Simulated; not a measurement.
# LaSi2Rh3: elastic constants, part 3 of 4

This session takes LaSi2Rh3 and sets out to relax the cell, tighten the relaxation for response calculations and compute the elastic constants.

DFT PBEsol, scalar-relativistic, plane waves, PAW. Earlier steps stand in the parts before.

### 4 Tight relaxation for the response runs, with the smearing for a metal

Response runs need a geometry at rest under their own mesh and occupations; hence this stricter relaxation.

File input.yaml:

```yaml
crystal:
  lattice:
    - [-3.5647110573, 4.8561805278, 2.793038564]
    - [3.5647110573, -4.8561805278, 2.793038564]
    - [3.5647110573, 4.8561805278, -2.793038564]
  atoms:
    - { symbol: La, position: [0.0387093011, 0.7887093011, 0.25] }
    - { symbol: La, position: [0.9612906989, 0.2112906989, 0.75] }
    - { symbol: Si, position: [0.3812276955, 0.3026138628, 0.0786138326] }
    - { symbol: Si, position: [0.6187723045, 0.6973861372, 0.9213861674] }
    - { symbol: Si, position: [0.2759999698, 0.6973861372, 0.5786138326] }
    - { symbol: Si, position: [0.7240000302, 0.3026138628, 0.4213861674] }
    - { symbol: Rh, position: [0.5, 0.2162241807, 0.7162241807] }
    - { symbol: Rh, position: [0.0, 0.2162241807, 0.2162241807] }
    - { symbol: Rh, position: [0.5, 0.7837758193, 0.2837758193] }
    - { symbol: Rh, position: [0.0, 0.7837758193, 0.7837758193] }
    - { symbol: Rh, position: [0.5, 0.0, 0.0] }
    - { symbol: Rh, position: [0.5, 0.5, 0.5] }
basis:
  ecutwfc: 420
kpoints:
  mp_grid: { grid: [8, 8, 8] }
hamiltonian:
  xc: pbesol
scf:
  occupations: { method: fermi_dirac, width: 0.15 }
output:
  forces: true
  stress: true
  eigenvalues: true
relax:
  adjacent_minimum: "off"
  f_tol: 0.001
  max_steps: 60
  cell: { stress_tol: 0.01 }
```

Started as:

```bash
dft run input.yaml --threads 4 --pin off --max-ram 10240MiB --backend cpu --events-out ev --progress --plain --runs-dir out
```

Log:

```text
Warning: RAYON_NUM_THREADS=4 ignored (pool sized by the plan → 4); use --threads N
band count auto-derived: 86 (N_el = 140.0; filled up to band 70; 84 by the electrons, moments and atoms)
Engine: dft, x86_64-unknown-linux-gnu
Pseudopotentials: kind: paw
Pseudopotential: La, paw, valence charge 11, recommended cutoff 420 eV (normal), La.paw
Pseudopotential: Si, paw, valence charge 4, recommended cutoff 420 eV (normal), Si.paw
Pseudopotential: Rh, paw, valence charge 17, recommended cutoff 420 eV (normal), Rh.paw
Functional definition: PBEsol
  exchange = pbesol_x
  correlation = pbesol_c
Crystal: 12 atoms, lattice volume = 193.400 Å³
Basis set: ecut = 420 eV, 3775 PW (Γ), exchange–correlation on 90×90×90 points (8 copies of the dense FFT grid, shifted against one another)
Bands: 86, of which v1, the nominal top of the filled ones, is band 70 counted from 1 (69 counted from 0)
Symmetry: 8 space group operations
Space group: Imma (ITA 74), of the structure as read, at distance tolerance 5.8e-5 Å
k-points: 95 of 512
Non-local potential: La, projectors of the file, l = 0: 3, l = 1: 2, l = 2: 2, l = 3: 3
Non-local potential: Si, projectors of the file, l = 0: 2, l = 1: 2, l = 2: 2
Non-local potential: Rh, projectors of the file, l = 0: 3, l = 1: 2, l = 2: 2, l = 3: 1
PAW form: soft (Blöchl's): semilocal exchange-correlation on the pseudo side does not see the compensation charge
PAW frozen core: La, regenerated for the run's functional, and the local potential with it (the file was generated under x = pbe(κ = 0.804, μ = 0.2195149727645171), c = pbe(β = 0.06672455060314922))
PAW frozen core: Si, regenerated for the run's functional, and the local potential with it (the file was generated under x = pbe(κ = 0.804, μ = 0.2195149727645171), c = pbe(β = 0.06672455060314922))
PAW frozen core: Rh, regenerated for the run's functional, and the local potential with it (the file was generated under x = pbe(κ = 0.804, μ = 0.2195149727645171), c = pbe(β = 0.06672455060314922))
PAW one-centre angular grid: La, 590 points (default); XC on 64 Gauss nodes
PAW one-centre angular grid: Si, 110 points (default); XC on 64 Gauss nodes
PAW one-centre angular grid: Rh, 590 points (default); XC on 64 Gauss nodes
Initial density: superposition of atomic densities (neutral atoms: chi_scale 0, normalization atom), corrected by the library's trained network
Initial wavefunctions: pseudopotential atomic-orbital guess
Functional: x = pbesol(κ = 0.804, μ = 0.12345679012345678), c = pbesol(β = 0.046)
SCF iter   1: F=—  HF=-52854.266535 eV  |F-HF|=—  |Δ(HF+E_count)|=         —  Δρ=7.93e-3  dr2=1.35e-1  ethr=1.77e-3  ⟨swp⟩=5.2  Hψ=28736  notcnv=0
preconditioner: auto → Kerker (q_TF=auto, 2.585 Å⁻¹)  [metal: Δε(μ)=0.010 eV  Ē_g=7.249 eV  σ=0.150 eV  W_gap=0.02  n_scr=54 (ndim 8)  ℏωp=25.0 eV  f_vac=0.000  D(μ)=2.90/eV (n_scr^D=14)]
SCF iter   2: F=—  HF=-52854.245324 eV  |F-HF|=—  |Δ(HF+E_count)|=   2.12e-2  Δρ=3.17e-3  dr2=1.95e-2  ethr=9.64e-5  ⟨swp⟩=2.8  Hψ=14950  notcnv=0
SCF iter   3: F=—  HF=-52854.242333 eV  |F-HF|=—  |Δ(HF+E_count)|=   2.99e-3  Δρ=7.99e-4  dr2=9.81e-4  ethr=1.39e-5  ⟨swp⟩=2.0  Hψ=10839  notcnv=0
SCF iter   4: F=—  HF=-52854.242172 eV  |F-HF|=—  |Δ(HF+E_count)|=   1.60e-4  Δρ=2.58e-4  dr2=1.83e-4  ethr=7.01e-7  ⟨swp⟩=2.0  Hψ=14715  notcnv=0
SCF iter   5: F=—  HF=-52854.242144 eV  |F-HF|=—  |Δ(HF+E_count)|=   2.84e-5  Δρ=5.34e-5  dr2=7.53e-6  ethr=1.31e-7  ⟨swp⟩=2.0  Hψ=10751  notcnv=0
SCF iter   6: F=—  HF=-52854.242020 eV  |F-HF|=—  |Δ(HF+E_count)|=   1.24e-4  Δρ=2.03e-5  dr2=6.22e-7  ethr=5.38e-9  ⟨swp⟩=2.2  Hψ=12896  notcnv=0
SCF iter   7: F=-52854.242020 eV  HF=-52854.242020 eV  |F-HF|=5.37e-8  |Δ(HF+E_count)|=   8.57e-8  Δρ=5.90e-6  dr2=8.29e-8  ethr=7.14e-11  ⟨swp⟩=8.9  Hψ=36381  notcnv=0
SCF 1 converged in 7 iterations: F = -52854.242020 eV  dr2 = 8.29e-8
relax step   1: F+E_penalty+E_count = -52854.24201976 eV  Δ(F+E_penalty+E_count) = +0.000e0 eV  max|allowed force component| = 2.076e-2 eV/Å  Δτ_max = 0.0000 Å  P = +0.091 GPa  Ω = 193.400 Å³  (7 SCF iters, dr2 threshold 1.00e-7 eV, accepted)
[... from here on, the SCF cycles and remarks between the steps are left out ...]
relax step   2: F+E_penalty+E_count = -52854.24198067 eV  Δ(F+E_penalty+E_count) = +3.909e-5 eV  max|allowed force component| = 1.864e-2 eV/Å  Δτ_max = 0.0061 Å  P = -0.146 GPa  Ω = 193.647 Å³  energy of the carried Pulay correction = -8.753e-5 eV  (6 SCF iters, dr2 threshold 9.12e-8 eV, accepted)
relax step   3: F+E_penalty+E_count = -52854.24228239 eV  Δ(F+E_penalty+E_count) = -3.017e-4 eV  max|allowed force component| = 5.466e-3 eV/Å  Δτ_max = 0.0025 Å  P = +0.003 GPa  Ω = 193.494 Å³  energy of the carried Pulay correction = -3.349e-5 eV  (6 SCF iters, dr2 threshold 2.08e-7 eV, accepted)
relax step   4: F+E_penalty+E_count = -52854.24229069 eV  Δ(F+E_penalty+E_count) = -8.302e-6 eV  max|allowed force component| = 3.372e-3 eV/Å  Δτ_max = 0.0003 Å  P = +0.003 GPa  Ω = 193.495 Å³  energy of the carried Pulay correction = -3.384e-5 eV  (6 SCF iters, dr2 threshold 1.87e-9 eV, accepted)
relax step   5: F+E_penalty+E_count = -52854.24228877 eV  Δ(F+E_penalty+E_count) = +1.922e-6 eV  max|allowed force component| = 5.431e-3 eV/Å  Δτ_max = 0.0008 Å  P = +0.004 GPa  Ω = 193.501 Å³  energy of the carried Pulay correction = -3.603e-5 eV  (6 SCF iters, dr2 threshold 7.11e-10 eV, accepted)
relax step   6: F+E_penalty+E_count = -52854.24229486 eV  Δ(F+E_penalty+E_count) = -6.090e-6 eV  max|allowed force component| = 2.305e-4 eV/Å  Δτ_max = 0.0004 Å  P = -0.001 GPa  Ω = 193.501 Å³  energy of the carried Pulay correction = -3.583e-5 eV  (6 SCF iters, dr2 threshold 1.84e-9 eV, accepted)
relax step   7: F+E_penalty+E_count = -52854.24232697 eV  Δ(F+E_penalty+E_count) = -3.211e-5 eV  max|allowed force component| = 2.368e-4 eV/Å  Δτ_max = 0.0000 Å  P = -0.001 GPa  Ω = 193.501 Å³  stress off target by 6.99e-3 GPa  SCF on the basis re-selected at this cell (its energy is not comparable with the rows above)  (9 SCF iters)
basis re-selected at this cell: Δ(F+E_penalty+E_count) = -3.211e-5 eV, ΔP = +0.000 GPa vs the last step (what re-selecting the basis moved, of the pressure what is left beyond the Pulay correction that the steps carried, after the strain that the cell walked since its last selection, with what the two solves' SCF thresholds leave and, on support functions, any second-order correction that the steps lacked; it is no measure of the basis error at this ecutwfc). This SCF's stress stands 6.99e-3 GPa from its target on what of the cell is left free (relax.cell.stress_tol is 1.00e-2 GPa) and its largest allowed force component is 2.37e-4 eV/Å (relax.f_tol is 1.00e-3 eV/Å): within both
SCF converged after 9 iterations
Free energy (F): -52854.242327 eV
Harris-Foulkes:  -52854.242327 eV  (|F-HF|=1.46e-11)
Internal energy: -52854.006463 eV  (E = F + TS)
E sigma→0 (E₀):  -52854.124395 eV
Entropy (-TS):   -0.235864 eV (-19.655 meV/atom)
Fermi energy:    16.902655 eV
--- Per-component energies (eV) ---
  E_band       = -855.567737
  E_kinetic    = 4020.527807
  E_local      = -14131.970165  (includes V_loc(G=0)·N_el)
  E_nonlocal   = 2436.044061
  E_hartree    = 5383.533780
  E_xc         = -1834.015795
  E_vxc        = -2169.317515  (∫ρ·V_xc dr)
  E_paw        = -33801.214474  (= ΣΔE_a)
  E_vpaw       = -1777.924623  (= ΣTr[D̂ρ^β])
  E_aug_tail   = 0.005136  (compensation charges beyond the density's cutoff)
  E_ewald      = -14929.039273
  E_core_change = 2.122460  (= ΣΔE_core)
  E_smearing   = -0.235864  (= −TS)
  E_closure    = -0.000000  (closes the sum)
  Σ components = -52854.242327   (vs F -52854.242327, Δ=0.00e0)
--- Forces (eV/Å), atoms counted from 1 ---
  atom   1  La    -0.00000000     0.00000000    -0.00000011
  atom   2  La     0.00000000    -0.00000000     0.00000011
  atom   3  Si     0.00000000    -0.00019686    -0.00023679
  atom   4  Si    -0.00000000     0.00019686     0.00023679
  atom   5  Si     0.00000000    -0.00019686     0.00023679
  atom   6  Si    -0.00000000     0.00019686    -0.00023679
  atom   7  Rh    -0.00012211    -0.00000000     0.00000000
  atom   8  Rh    -0.00012211    -0.00000000    -0.00000000
  atom   9  Rh     0.00012211     0.00000000    -0.00000000
  atom  10  Rh     0.00012211     0.00000000     0.00000000
  atom  11  Rh    -0.00000000     0.00000000    -0.00000000
  atom  12  Rh    -0.00000000     0.00000000    -0.00000000
  max |Σ_I F_I| component: 8.90e-28 eV/Å
--- Stress (GPa, compression-positive) ---
       -0.006986      -0.000000      -0.000000
       -0.000000       0.001943       0.000000
       -0.000000       0.000000       0.001817
  P = ⅓ Tr σ = -0.0011 GPa (-0.011 kbar)
--- Band table (eV; the first three rows and the last of 95) ---
  k-point 0: bands = ["-61.6567", "-61.6517", "-61.6352", "-61.6320", "-61.5091", "-61.5081", "-29.9104", "-29.8355", "-29.7067", "-29.6861", "-29.6772", "-29.6555", "-29.6536", "-29.6465", "-29.6153", "-29.5969", "-29.4890", "-29.4672", "-29.4245", "-29.3919", "-29.3769", "-29.3492", "-29.2994", "-29.2613", "-15.4126", "-15.2978", "0.2041", "0.7144", "0.7310", "0.7818", "0.8140", "1.2842", "5.7565", "8.0984", "8.3036", "10.0844", "10.5200", "10.6584", "10.7560", "11.3859", "11.5138", "11.7011", "11.9626", "12.5415", "12.6620", "12.8194", "12.9439", "13.0058", "13.5312", "13.6663", "13.6766", "13.7029", "13.7637", "13.7746", "14.1627", "14.1800", "14.2708", "14.6904", "14.7639", "14.8794", "15.0433", "15.2734", "15.3020", "15.3034", "15.3081", "15.5308", "15.5519", "15.6497", "16.3273", "16.9438", "16.9499", "17.8449", "17.9474", "17.9505", "18.3806", "18.4650", "18.5561", "18.9181", "18.9389", "19.2429", "19.2961", "19.3000", "19.3555", "19.4044", "19.4213", "19.4708"]
[... 3 lines left out ...]
--- Relaxed structure (6 steps of the walk, 6 accepted, 1 SCFs on fresh bases) ---
  F+E_penalty+E_count = -52854.24232697 eV   max|allowed force component| = 2.368e-4 eV/Å   (the final SCF, on the basis selected at the relaxed cell)
  cell:  # Å, volume = 193.5009 Å³
    - [-3.562620016825131, 4.858844229771465, 2.7946061921422265]
    - [3.562620016825131, -4.858844229771465, 2.7946061921422265]
    - [3.562620016825131, 4.858844229771465, -2.7946061921422265]
  atoms:
    - { symbol: La, position: [0.037940588214729454, 0.7879405882147297, 0.25] }
    - { symbol: La, position: [0.9620594117852705, 0.2120594117852705, 0.7500000000000001] }
    - { symbol: Si, position: [0.3811873850610927, 0.30241000614791064, 0.07877737891318205] }
    - { symbol: Si, position: [0.6188126149389076, 0.6975899938520894, 0.9212226210868182] }
    - { symbol: Si, position: [0.2763673727652715, 0.6975899938520895, 0.578777378913182] }
    - { symbol: Si, position: [0.7236326272347289, 0.30241000614791075, 0.4212226210868182] }
    - { symbol: Rh, position: [0.5000000000000001, 0.21617350974506652, 0.7161735097450668] }
    - { symbol: Rh, position: [3.5176380293085424e-21, 0.21617350974506658, 0.21617350974506658] }
    - { symbol: Rh, position: [0.5000000000000002, 0.7838264902549337, 0.28382649025493356] }
    - { symbol: Rh, position: [3.517638029308644e-21, 0.7838264902549336, 0.7838264902549336] }
    - { symbol: Rh, position: [0.5000000000000001, 5.551115123125783e-17, 5.551115123125783e-17] }
    - { symbol: Rh, position: [0.5000000000000001, 0.5, 0.5] }
```

It took 3.1 min on 4 threads of Intel Xeon Platinum 8259CL at 2.50GHz (Skylake/Cascade Lake), shared host; peak memory 1.6 GiB.

Relaxation path:

```csv
step,energy from step 1 (eV/cell),largest force component (eV/Å),pressure (GPa),volume (Å³)
1,0.0000,0.0208,0.09,193.40
2,0.0000,0.0186,-0.15,193.65
3,-0.0003,0.0055,0.00,193.49
4,-0.0003,0.0034,0.00,193.50
5,-0.0003,0.0054,0.00,193.50
6,-0.0003,0.0002,0.00,193.50
7,-0.0003,0.0002,0.00,193.50
```

Step 1 is the start. Step 7 repeats the geometry before it on a plane-wave basis chosen anew for that cell, so its energy need not be comparable with the rows above.

Lengths and angles in the start's conventional setting:

|  | before | after | change |
| --- | --- | --- | --- |
| a (Å) | 7.129 | 7.125 | -0.1 % |
| b (Å) | 9.712 | 9.718 | +0.1 % |
| c (Å) | 5.586 | 5.589 | +0.1 % |
| volume (Å³/atom) | 16.12 | 16.13 | +0.1 % |
| shortest distance (Å) | 2.412 | 2.412 | 0.0 % |
| space group (0.01 Å) | Imma | Imma | same |

The run keeps the 8 symmetry operations of the start, so it could not have lowered the symmetry.

(Continued in part 4 of 4.)
